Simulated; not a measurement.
This script for a check of PAW against all-electron LAPW of CdPt, space group P4/mmm with the program through its Python package holds a mistake.

`paw_lapw.py`:
```python
"""PAW against all-electron LAPW for CdPt."""

import dft
import numpy as np

OCCUPATIONS = "fermi_dirac"
KGRID = (1, 1, 1)
TOLERANCE = 1e-09
MAX_ITERATIONS = 55


def count_gap(report):
    # lowest empty less highest filled band, counting bands; zero where they overlap
    return max(report.get("gap_by_band_count_ev") or 0.0, 0.0)

vectors = np.array([
    [2.985456, 0.0, 0.0],
    [0.0, 2.985456, 0.0],
    [0.0, 0.0, 3.846053],
])
cdpt = (
    dft.Lattice.of(vectors)
    .atom("Cd", (0.0, 0.0, 0.0))
    .atom("Pt", (0.5, 0.5, 0.5))
)

job = (
    cdpt.calculation()
    .occupations(OCCUPATIONS)  # the run then minimises F = E - TS
    .functional(dft.Functional.PBESOL)
    .kpoints(*KGRID)
    .scf(tolerance=TOLERANCE, max_iterations=MAX_ITERATIONS)
    .stress()  # positive in compression
    .forces()  # minus the gradient of the free energy
    .band_table()
)
variants = {
    "PAW": job.pseudopotentials("paw"),
    "LAPW": job.pseudopotentials("all_electron", lapw=True),
}
# totals differ by the cores that each treatment holds, so compare what does not depend on them
rows = []
for label, variant in variants.items():
    report = variant.run().report
    levels = np.array(report["eigenvalues_ev"][0]) - report["fermi_energy_ev"]
    print(label, "levels at the first k-point near E_F:", np.round(levels[np.abs(levels) < 5], 3))
    rows.append((label, report["n_electrons"], np.trace(report["stress_gpa"]) / 3, count_gap(report)))
lines = [",".join(["treatment", "electrons in bands", "P GPa", "gap by band count eV"])] + [",".join(f"{v:.4f}" if isinstance(v, float) else str(v) for v in row) for row in rows]
print("\n".join(lines))
with open("paw_lapw.csv", "w") as handle:
    handle.write("\n".join(lines) + "\n")
```

```console
$ python paw_lapw.py
DeckWarning: basis.ecutwfc = 420 eV, auto-derived from the records' recommended cutoffs: set by Cd (normal level)
DeckWarning: output.stress: scf.convergence.dr2_threshold = 1e-9 eV is looser than the 2e-10 eV advised for a printed stress (1e-10 eV for each atom of the cell: 2). What an SCF threshold leaves in a stress goes as its square root, and in the free energy as the threshold itself, and one threshold admits the most on a small cell: of the crystals measured, under no hybrid functional and no lock of the moments, on runs that ended without the residual-converged pass, on stresses that held no [...]
PAW levels at the first k-point near E_F: [-3.737 -3.62  -1.078 -1.078 -0.186  0.186]
LAPW levels at the first k-point near E_F: [-3.734 -3.619 -1.076 -1.076 -0.186  0.186]
treatment,electrons in bands,P GPa,gap by band count eV
PAW,38.0000,9.0792,0.3711
LAPW,62.0000,9.1257,0.3722
```
(Warnings from the package without file and line, shortened.)

The script ran to its end, but the result can't be trusted. Why?

The fault: a single k-point is too coarse for this small cell. The correction:

```diff
--- before
+++ after
@@ -6,3 +6,3 @@
 OCCUPATIONS = "fermi_dirac"
-KGRID = (1, 1, 1)
+KGRID = (11, 11, 9)
 TOLERANCE = 1e-09
```

With that change:

```console
$ python paw_lapw.py
DeckWarning: basis.ecutwfc = 420 eV, auto-derived from the records' recommended cutoffs: set by Cd (normal level)
DeckWarning: output.stress: scf.convergence.dr2_threshold = 1e-9 eV is looser than the 2e-10 eV advised for a printed stress (1e-10 eV for each atom of the cell: 2). What an SCF threshold leaves in a stress goes as its square root, and in the free energy as [...]
PAW levels at the first k-point near E_F: [-3.905 -3.35  -1.302 -1.302 -0.812  1.806]
LAPW levels at the first k-point near E_F: [-3.906 -3.35  -1.301 -1.301 -0.812  1.804]
treatment,electrons in bands,P GPa,gap by band count eV
PAW,38.0000,-4.6303,0.0000
LAPW,62.0000,-4.6381,0.0000
```
(Warnings from the package without file and line, shortened.)

Reading the output:
- A gap by band count of zero or less means overlapping bands, a metal.
- The structure comes from a database of computed cells and needn't be a stable or known phase.
- Gaps and levels are Kohn-Sham values on a finite set of k-points, without spin-orbit coupling.
- Pressure is positive in compression; the treatments may keep other shells as core, so totals and counts of electrons can differ.
- Run time: 77 s on 1 thread of Arm Neoverse V1, with other jobs on the host, peak memory 0.81 GiB.
